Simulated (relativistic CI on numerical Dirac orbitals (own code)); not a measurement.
# Rf XXXVI (Rf³⁵⁺): levels and lines, part 2 of 2

Aim: the low levels of Rf³⁵⁺, their labels and the strongest lines; runs with one setting changed show what the result hangs on.

Calculated with an in-house relativistic CI code, version 4; Dirac-Coulomb-Breit CI, KLI orbitals optimised for each configuration.

### 3 Correlation estimate p86

Settings of the run:

```ini
atom Rf  Z=104  charge=35  electrons=69
nucleus A=267  rms_radius_fm=5.9532
hamiltonian dirac-coulomb  breit=on  qed=on  c_scale=1
orbitals kli  potential=per-configuration
slater_scale 1
correlation p86
mixing on
configurations
  [Xe] 4f14 5d
  [Xe] 4f14 5f
  [Kr] 4d10 4f14 5s2 5p5 5d2
  [Xe] 4f14 5g
  [Xe] 4f14 6s
  [Kr] 4d10 4f14 5s2 5p5 5d 5f
  [Kr] 4d10 4f14 5s 5p6 5d2
  [Xe] 4f14 6p
  [Kr] 4d10 4f14 5s2 5p5 5d 5g
  [Kr] 4d10 4f14 5s 5p6 5d 5f
  [Xe] 4f14 6d
  [Kr] 4d10 4f14 5s2 5p5 5d 6s
  [Kr] 4d10 4f14 5s 5p6 5d 5g
  [Xe] 4f14 6f
  [Kr] 4d10 4f14 5s2 5p5 5d 6p
  [Xe] 4f14 7s
  [Xe] 4f14 7p
  [Xe] 4f14 6g
  [Kr] 4d10 4f14 5s 5p6 5f 6s
  [Kr] 4d10 4f14 5p6 5d3
  [Kr] 4d10 4f14 5p5 5d4
  [Kr] 4d10 4f14 5p5 5d3 5f
  [Kr] 4d10 4f14 5p6 5d 5f2
  [Kr] 4d10 4f14 5p6 5f3
  [Kr] 4d10 4f14 5p5 5d2 5f2
  [Kr] 4d10 4f14 5p6 5f2 5g
  [Kr] 4d10 4f14 5p6 5f2 6s
  [Kr] 4d10 4f14 5p5 5d 5f3
  [Kr] 4d10 4f14 5s 5p6 5f2
  [Kr] 4d10 4f14 5s 5p5 5f3
end
```

Results of the run:

```text
status: converged
levels [i, E_cm, J2, conf, term, w_term, w_jj]:
  - [0, 0, 3, "5s2 5p6 5d", "2D", 0.9966, 0.9966]
  - [1, 210779.88, 5, "5s2 5p6 5d", "2D", 0.9964, 0.9964]
  - [2, 1106020.6, 3, "5s2 5p5 5d2", "4D*", 0.3915, 0.9862]
  - [3, 1113583.8, 1, "5s2 5p5 5d2", "4D*", 0.8251, 0.9308]
  - [4, 1129200.6, 5, "5s2 5p5 5d2", "4F*", 0.3436, 0.9687]
  - [5, 1138607.2, 7, "5s2 5p5 5d2", "2G*", 0.3369, 0.9935]
  - [6, 1187412.5, 3, "5s2 5p5 5d2", "2P*", 0.3129, 0.9673]
  - [7, 1298282.7, 5, "5s2 5p5 5d2", "4D*", 0.4718, 0.9907]
  - [8, 1318268.3, 9, "5s2 5p5 5d2", "4G*", 0.6939, 0.9958]
  - [9, 1322443.6, 7, "5s2 5p5 5d2", "4F*", 0.3984, 0.9675]
  - [10, 1335748.6, 3, "5s2 5p5 5d2", "4D*", 0.4462, 0.9612]
  - [11, 1337811.9, 5, "5s2 5p5 5d2", "4P*", 0.3651, 0.9808]
  - "... 388 more rows left out ..."
n_levels_all: 7543
total_energy [Ha]: -38035.435039
configurations [conf, odd, states, E_av_cm, breit_Ha, qed_Ha, corr_Ha]:
  - ["5s2 5p6 5d", 0, 10, 139217, 59.23, 42.81, -5.537]
  - ["5s2 5p6 5f", 1, 14, 1.71534e+06, 59.21, 42.81, -5.53]
  - ["5s2 5p5 5d2", 1, 270, 1.83133e+06, 59.19, 42.8, -5.531]
  - ["5s2 5p6 5g", 0, 18, 3.12573e+06, 59.2, 42.81, -5.469]
  - ["5s2 5p6 6s", 0, 2, 2.09661e+06, 59.24, 42.84, -5.493]
  - ["5s2 5p5 5d 5f", 0, 840, 3.39353e+06, 59.17, 42.8, -5.524]
  - ["5s 5p6 5d2", 0, 90, 3.48043e+06, 59.19, 42.76, -5.53]
  - ["5s2 5p6 6p", 1, 6, 2.8262e+06, 59.24, 42.82, -5.487]
  - ["5s2 5p5 5d 5g", 1, 1080, 4.80633e+06, 59.16, 42.8, -5.462]
  - ["5s 5p6 5d 5f", 1, 280, 5.04677e+06, 59.17, 42.76, -5.523]
  - ["5s2 5p6 6d", 0, 10, 3.64026e+06, 59.22, 42.81, -5.484]
  - ["5s2 5p5 5d 6s", 1, 120, 3.78386e+06, 59.19, 42.83, -5.488]
  - ["5s 5p6 5d 5g", 0, 360, 6.46075e+06, 59.16, 42.76, -5.46]
  - ["5s2 5p6 6f", 1, 14, 4.38209e+06, 59.21, 42.81, -5.487]
  - "... 16 more rows left out ..."
ionisation_energy [eV]: 1153.57
```

It took 13 s on 1 thread of Intel Xeon Platinum 8488C (Sapphire Rapids), shared host.

How the levels moved (eV, from the main run's lowest level):

| level | main run | shift |
| --- | --- | --- |
| 5d 2D5/2 | 26.13 | +0.00 |
| 5p5 5d2 [5p3/2^3 5d3/2^2] J=3/2° | 136.96 | +0.17 |
| 5p5 5d2 4D°1/2 | 137.90 | +0.17 |
| 5p5 5d2 [5p3/2^3 5d3/2^2] J=5/2° | 139.83 | +0.17 |
| 5p5 5d2 [5p3/2^3 5d3/2^2] J=7/2° | 141.00 | +0.17 |
| 5p5 5d2 [5p3/2^3 5d3/2^2] J=3/2° (ii) | 147.05 | +0.17 |
| 5p5 5d2 [5p3/2^3 5d3/2 5d5/2] J=5/2° | 160.80 | +0.17 |
| 5p5 5d2 [5p3/2^3 5d3/2 5d5/2] J=9/2° | 163.27 | +0.17 |
| 5p5 5d2 [5p3/2^3 5d3/2 5d5/2] J=7/2° | 163.79 | +0.17 |
| 5p5 5d2 [5p3/2^3 5d3/2 5d5/2] J=3/2° | 165.44 | +0.17 |
| 5p5 5d2 [5p3/2^3 5d3/2 5d5/2] J=5/2° (ii) | 165.70 | +0.17 |
| 5p5 5d2 [5p3/2^3 5d3/2 5d5/2] J=11/2° | 166.62 | +0.17 |

### 4 The first 3 configurations alone

Settings of the run:

```ini
atom Rf  Z=104  charge=35  electrons=69
nucleus A=267  rms_radius_fm=5.9532
hamiltonian dirac-coulomb  breit=on  qed=on  c_scale=1
orbitals kli  potential=per-configuration
slater_scale 1
correlation none
mixing on
configurations
  [Xe] 4f14 5d
  [Xe] 4f14 5f
  [Kr] 4d10 4f14 5s2 5p5 5d2
end
```

Results of the run:

```text
status: converged
levels [i, E_cm, J2, conf, term, w_term, w_jj]:
  - [0, 0, 3, "5p6 5d", "2D", 1, 1]
  - [1, 210796.6, 5, "5p6 5d", "2D", 1, 1]
  - [2, 1093774.5, 3, "5p5 5d2", "4D*", 0.3936, 0.9863]
  - [3, 1100496.5, 1, "5p5 5d2", "4D*", 0.8258, 0.931]
  - [4, 1117633.2, 5, "5p5 5d2", "4F*", 0.344, 0.9692]
  - [5, 1127928.6, 7, "5p5 5d2", "2G*", 0.3379, 0.9944]
  - [6, 1175814.3, 3, "5p5 5d2", "2P*", 0.3132, 0.9676]
  - [7, 1286368, 5, "5p5 5d2", "4D*", 0.4735, 0.9913]
  - [8, 1308333.9, 9, "5p5 5d2", "4G*", 0.6943, 0.9969]
  - [9, 1311394.2, 7, "5p5 5d2", "4F*", 0.4051, 0.9674]
  - [10, 1323232.1, 3, "5p5 5d2", "4D*", 0.446, 0.9612]
  - [11, 1326174.8, 5, "5p5 5d2", "4P*", 0.3764, 0.9808]
  - "... 37 more rows left out ..."
n_levels_all: 49
total_energy [Ha]: -38029.839756
configurations [conf, odd, states, E_av_cm, breit_Ha, qed_Ha, corr_Ha]:
  - ["5p6 5d", 0, 10, 126478, 59.23, 42.81, "-"]
  - ["5p6 5f", 1, 14, 1.701e+06, 59.21, 42.81, "-"]
  - ["5p5 5d2", 1, 270, 1.81721e+06, 59.19, 42.8, "-"]
```

It took 0.22 s on 1 thread of Intel Xeon Platinum 8488C (Sapphire Rapids), shared host.

How the levels moved (eV, from the main run's lowest level):

| level | main run | shift |
| --- | --- | --- |
| 5d 2D5/2 | 26.13 | +0.00 |
| 5p5 5d2 [5p3/2^3 5d3/2^2] J=3/2° | 136.96 | -1.35 |
| 5p5 5d2 4D°1/2 | 137.90 | -1.45 |
| 5p5 5d2 [5p3/2^3 5d3/2^2] J=5/2° | 139.83 | -1.26 |
| 5p5 5d2 [5p3/2^3 5d3/2^2] J=7/2° | 141.00 | -1.15 |
| 5p5 5d2 [5p3/2^3 5d3/2^2] J=3/2° (ii) | 147.05 | -1.27 |
| 5p5 5d2 [5p3/2^3 5d3/2 5d5/2] J=5/2° | 160.80 | -1.31 |
| 5p5 5d2 [5p3/2^3 5d3/2 5d5/2] J=9/2° | 163.27 | -1.06 |
| 5p5 5d2 [5p3/2^3 5d3/2 5d5/2] J=7/2° | 163.79 | -1.20 |
| 5p5 5d2 [5p3/2^3 5d3/2 5d5/2] J=3/2° | 165.44 | -1.38 |
| 5p5 5d2 [5p3/2^3 5d3/2 5d5/2] J=5/2° (ii) | 165.70 | -1.27 |
| 5p5 5d2 [5p3/2^3 5d3/2 5d5/2] J=11/2° | 166.62 | -0.95 |

### 5 The first configuration alone

Settings: those of step 4 with these lines changed.

```diff
@@ -9,4 +9,2 @@
   [Xe] 4f14 5d
-  [Xe] 4f14 5f
-  [Kr] 4d10 4f14 5s2 5p5 5d2
 end
```

Results of the run:

```text
status: converged
levels [i, E_cm, J2, conf, term, w_term, w_jj]:
  - [0, 0, 3, "5d", "2D", 1, 1]
  - [1, 210796.6, 5, "5d", "2D", 1, 1]
n_levels_all: 2
total_energy [Ha]: -38029.839756
configurations [conf, odd, states, E_av_cm, breit_Ha, qed_Ha, corr_Ha]:
  - ["5d", 0, 10, 126478, 59.23, 42.81, "-"]
```

It took 0.088 s on 1 thread of Intel Xeon Platinum 8488C (Sapphire Rapids), shared host.

How the levels moved (cm⁻¹, from the main run's lowest level): (levels that can't be paired are left out)

| level | main run | shift |
| --- | --- | --- |
| 5d 2D5/2 | 210780 | +16.8 |

### 6 What each setting moved

The summary covers parts 1 to 2.

| run | time | mean size of shift, levels followed (cm⁻¹) | lowest level | ionisation energy (eV) |
| --- | --- | --- | --- | --- |
| main run | 13 s | 0 | 5d 2D3/2 | 1151.8 |
| correlation estimate p86 | 13 s | 1259 | 5d 2D3/2 | 1153.6 |
| the first 3 configurations alone | 0.22 s | 9183 | 5d 2D3/2 | - |
| the first configuration alone | 0.088 s | 16.8 | 5d 2D3/2 | - |

The tabulated theoretical ionisation energy (NIST) is 1151 eV.

### 7 Outcome

| quantity | value |
| --- | --- |
| lowest level | 5d 2D3/2 |
| first excitation | 5d 2D5/2, 210780 cm⁻¹ |
| lowest level of the other parity | 5p5 5d2 [5p3/2^3 5d3/2^2] J=3/2°, 136.96 eV |
| levels in the model | 7543 |
| fastest E1 line (by rate) to the lowest level among the lowest 400 of 7543 levels | 3.984 nm, from 5p5 5d2 [5p1/2 5p3/2^4 5d3/2^2] J=3/2° |
| ionisation energy | 1151.8 eV |
| ionisation energy, tabulated theoretical (NIST) | 1151 eV |

In words: The lowest level is 5d 2D3/2, 100 % pure in LS and 100 % in jj coupling; over the low levels the means are 54 and 98 %, so jj coupling describes them better. The ionisation energy agrees with the tabulated theoretical value within its uncertainty of 5 eV. The largest mover is «the first 3 configurations alone» (9183 cm⁻¹ on average). Lifetimes count radiative decay inside the model alone.
